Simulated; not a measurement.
# Cu: rattled cells, part 2 of 2

This session takes Cu and sets out to compute energies and forces of randomly disturbed cells.

DFT PBE, scalar-relativistic, plane waves, PAW. The steps go on from the part before.

### Step 10. rms move = 0.290 Å

input.yaml reads:

```yaml
crystal:
  lattice:
    - [-3.6361546915, 3.5737311757, 0.0144061161]
    - [-3.6268008996, 0.023759908, 3.5799467451]
    - [0.0258996022, 3.614036894, 3.6296062553]
  atoms:
    - { symbol: Cu, position: [-0.0455423827, -0.0082609848, 0.030823395] }
    - { symbol: Cu, position: [0.4800512974, 0.0390450664, -0.0087599307] }
    - { symbol: Cu, position: [-0.0233019803, 0.4483061014, 0.0854619397] }
    - { symbol: Cu, position: [-0.0181188648, 0.0105672116, 0.4870580647] }
    - { symbol: Cu, position: [0.493408004, 0.5130324346, -0.0348796802] }
    - { symbol: Cu, position: [0.4952270818, -0.002776965, 0.5702005302] }
    - { symbol: Cu, position: [0.1018964015, 0.5132223899, 0.4001770738] }
    - { symbol: Cu, position: [0.5163804431, 0.4868647459, 0.4699186076] }
basis:
  ecutwfc: 420
kpoints:
  mp_grid: { grid: [12, 12, 12] }
hamiltonian:
  xc: pbe
scf:
  occupations: { method: gaussian, width: 0.15 }
output:
  forces: true
  stress: true
  eigenvalues: true
```

Started as:

```console
dft run input.yaml --threads 2 --pin off --max-ram 5120MiB --backend cpu --events-out ev --progress --plain --runs-dir out
```

Output, cut to the lines that bear on the results:

```text
[...]
SCF converged after 11 iterations
Free energy (F): -52998.528595 eV
[...]
E sigma→0 (E₀):  -52998.516442 eV
Entropy (-TS):   -0.024307 eV (-3.038 meV/atom)
Fermi energy:    16.952222 eV
[...]
--- Forces (eV/Å), atoms counted from 1 ---
  atom   1  Cu    -1.18529147    -0.98800343    -0.27187617
  atom   2  Cu     0.88127625     1.45247877     0.07580750
  atom   3  Cu    -2.65057589    -3.56922337    -1.80432369
  atom   4  Cu     0.94014545     3.08350712    -0.08374724
  atom   5  Cu    -1.44237676     0.53777743    -1.45953962
  atom   6  Cu     0.65681473    -1.87232569    -2.03672216
  atom   7  Cu     3.31628084     1.07044999     2.98740121
  atom   8  Cu    -0.51627644     0.28535267     2.59303844
[...]
--- Stress (GPa, compression-positive) ---
       19.824082       1.926558       1.817181
        1.926558      20.513732       0.078642
        1.817181       0.078642      16.453290
  P = ⅓ Tr σ = 18.9304 GPa (189.304 kbar)
--- Band table (eV; the first three rows and the last of 868) ---
[...]
```

Wall time 2.9 min (2 threads of AMD EPYC 9R45 (Zen 5), shared host); peak memory 4.5 GiB.

### Step 11. rms move = 0.336 Å

input.yaml reads:

```yaml
crystal:
  lattice:
    - [-3.593669067, 3.7394218503, -0.039995373]
    - [-3.6066220748, -0.0529483808, 3.6013585296]
    - [0.0519416554, 3.7513681326, 3.6003518041]
  atoms:
    - { symbol: Cu, position: [0.0124394754, 0.0032568894, 0.0423202705] }
    - { symbol: Cu, position: [0.4479287629, 0.0105492044, -0.0169481492] }
    - { symbol: Cu, position: [0.0681618941, 0.487184535, -0.0171421324] }
    - { symbol: Cu, position: [-0.0634226475, 0.0418958366, 0.5409257573] }
    - { symbol: Cu, position: [0.4339702974, 0.5025512855, 0.0198366796] }
    - { symbol: Cu, position: [0.6115509499, -0.0342567359, 0.4655169863] }
    - { symbol: Cu, position: [-0.0830253823, 0.5348827017, 0.5108838182] }
    - { symbol: Cu, position: [0.5723966501, 0.4539362834, 0.4546067696] }
basis:
  ecutwfc: 420
kpoints:
  mp_grid: { grid: [12, 12, 12] }
hamiltonian:
  xc: pbe
scf:
  occupations: { method: gaussian, width: 0.15 }
output:
  forces: true
  stress: true
  eigenvalues: true
```

Started as:

```console
dft run input.yaml --threads 2 --pin off --max-ram 5120MiB --backend cpu --events-out ev --progress --plain --runs-dir out
```

Output, cut to the lines that bear on the results:

```text
[...]
SCF converged after 11 iterations
Free energy (F): -52996.657965 eV
[...]
E sigma→0 (E₀):  -52996.645558 eV
Entropy (-TS):   -0.024814 eV (-3.102 meV/atom)
Fermi energy:    15.862966 eV
[...]
--- Forces (eV/Å), atoms counted from 1 ---
  atom   1  Cu    -0.13658321    -2.60809873    -1.65069445
  atom   2  Cu    -1.29374876     2.95058933    -0.44252714
  atom   3  Cu     2.13328524    -4.00540215     0.52984655
  atom   4  Cu    -1.45642397     4.75407175    -1.92519544
  atom   5  Cu    -2.65313226     3.17251825    -0.20334173
  atom   6  Cu     3.17363269    -5.48058283     4.08667380
  atom   7  Cu    -0.52145767     5.30461608    -2.73929087
  atom   8  Cu     0.75442732    -4.08767391     2.34451560
[...]
--- Stress (GPa, compression-positive) ---
       20.732796     -12.444115      -4.594115
      -12.444115      25.726786     -10.790152
       -4.594115     -10.790152      16.741347
  P = ⅓ Tr σ = 21.0670 GPa (210.670 kbar)
--- Band table (eV; the first three rows and the last of 868) ---
[...]
```

Run time: 2.9 min. Hardware: 2 threads of AMD EPYC 9R45 (Zen 5), shared host; peak memory 4.7 GiB.

### Step 12. rms move = 0.102 Å

input.yaml reads:

```yaml
crystal:
  lattice:
    - [-3.709146814, 3.7055910123, 0.0520156946]
    - [-3.7102860181, 0.0508764904, 3.6327324446]
    - [-0.0867879323, 3.6708187746, 3.5968210027]
  atoms:
    - { symbol: Cu, position: [0.0235302682, -0.0131939171, 0.0247739396] }
    - { symbol: Cu, position: [0.5089990438, -0.0125159907, -0.0098875889] }
    - { symbol: Cu, position: [-0.0174047502, 0.5240956137, 0.0009331472] }
    - { symbol: Cu, position: [0.0214604665, -0.0010656886, 0.4885078513] }
    - { symbol: Cu, position: [0.5012275895, 0.5076212651, -0.0119757352] }
    - { symbol: Cu, position: [0.4974153311, -0.0074947493, 0.4961503834] }
    - { symbol: Cu, position: [-0.0249504456, 0.4993438756, 0.5052065752] }
    - { symbol: Cu, position: [0.4897224966, 0.5032095913, 0.5062914274] }
basis:
  ecutwfc: 420
kpoints:
  mp_grid: { grid: [12, 12, 12] }
hamiltonian:
  xc: pbe
scf:
  occupations: { method: gaussian, width: 0.15 }
output:
  forces: true
  stress: true
  eigenvalues: true
```

Started as:

```console
dft run input.yaml --threads 2 --pin off --max-ram 5120MiB --backend cpu --events-out ev --progress --plain --runs-dir out
```

Output, cut to the lines that bear on the results:

```text
Warning: RAYON_NUM_THREADS=2 ignored (pool sized by the plan → 2); use --threads N
[...]
[... 3 set-up lines as earlier in the session ...]
[...]
Crystal: 8 atoms, lattice volume = 96.359 Å³
Basis set: ecut = 420 eV, 1893 PW (Γ), exchange–correlation on 72×72×72 points (8 copies of the dense FFT grid, shifted against one another)
Bands: 92, of which v1, the nominal top of the filled ones, is band 76 counted from 1 (75 counted from 0)
[... 1 set-up line as earlier in the session ...]
Space group: P1 (ITA 1), of the structure as read, at distance tolerance 4.6e-5 Å
k-points: 868 of 1728 (time reversal used)
[...]
SCF iter   1: F=—  HF=-53001.099189 eV  |F-HF|=—  |Δ(HF+E_count)|=         —  Δρ=9.27e-4  dr2=3.12e-4  ethr=1.77e-3  ⟨swp⟩=5.0  Hψ=261405  notcnv=0  defer=2685
[...]
SCF converged after 9 iterations
Free energy (F): -53001.099991 eV
[...]
E sigma→0 (E₀):  -53001.087730 eV
Entropy (-TS):   -0.024521 eV (-3.065 meV/atom)
Fermi energy:    16.367711 eV
[...]
--- Forces (eV/Å), atoms counted from 1 ---
  atom   1  Cu     0.06984997    -1.16445317    -0.05376471
  atom   2  Cu    -0.60485041    -0.10498663     0.48702283
  atom   3  Cu     0.08036068     0.41046050    -0.60229165
  atom   4  Cu     0.37202303    -0.13492423     0.59457372
  atom   5  Cu     0.67232417     0.51147788    -0.01694811
  atom   6  Cu    -0.49178100    -0.14964910     0.27862271
  atom   7  Cu    -0.42931316     0.68593759    -0.20936428
  atom   8  Cu     0.33138799    -0.05387110    -0.47785934
[...]
--- Stress (GPa, compression-positive) ---
       -0.024446       1.140209       2.072907
        1.140209       0.665664      -0.718769
        2.072907      -0.718769       1.638486
  P = ⅓ Tr σ = 0.7599 GPa (7.599 kbar)
--- Band table (eV; the first three rows and the last of 868) ---
[...]
```

Wall time 2.9 min (2 threads of AMD EPYC 9R45 (Zen 5), shared host); peak memory 4.6 GiB.

### Step 13. The scan collected

Collected from the runs (energy zero: the undisturbed cell):

```tsv
rms move (Å)	ΔE (meV/atom)	largest force (eV/Å)	shortest distance (Å)	pressure (GPa)
0.000	0.0	0.00	2.56	1.8
0.044	9.3	0.73	2.46	2.3
0.083	73.3	1.10	2.32	11.1
0.101	246.9	2.03	2.24	35.1
0.102	38.4	1.17	2.40	0.8
0.290	359.9	4.80	2.14	18.9
0.336	593.7	7.54	1.99	21.1
0.383	534.6	6.26	2.02	24.3
```

### Step 14. Outcome

This closing draws on all 2 parts.

| quantity | value |
| --- | --- |
| costliest cell | 593.7 meV/atom at an rms move of 0.336 Å |
| step 3, run with hubbard.sites [{species: Cu, l: d, u_eff: 1.0}], hubbard.double_counting fll (against step 2) | +94.7 meV/atom; the pressure goes from 1.8 to 2.2 GPa |
| step 8, run with ecutwfc 400 eV, ecutrho_ratio 4, scf.algorithm density_mixing (against step 7) | +0.7 meV/atom |

In words: The cost runs from 9.3 to 593.7 meV/atom. Energy over the square of the rms move lies between 3.6 and 24.2 eV/Å² per atom; a harmonic solid under isotropic random moves would keep it roughly constant, while strain and close contacts change it.
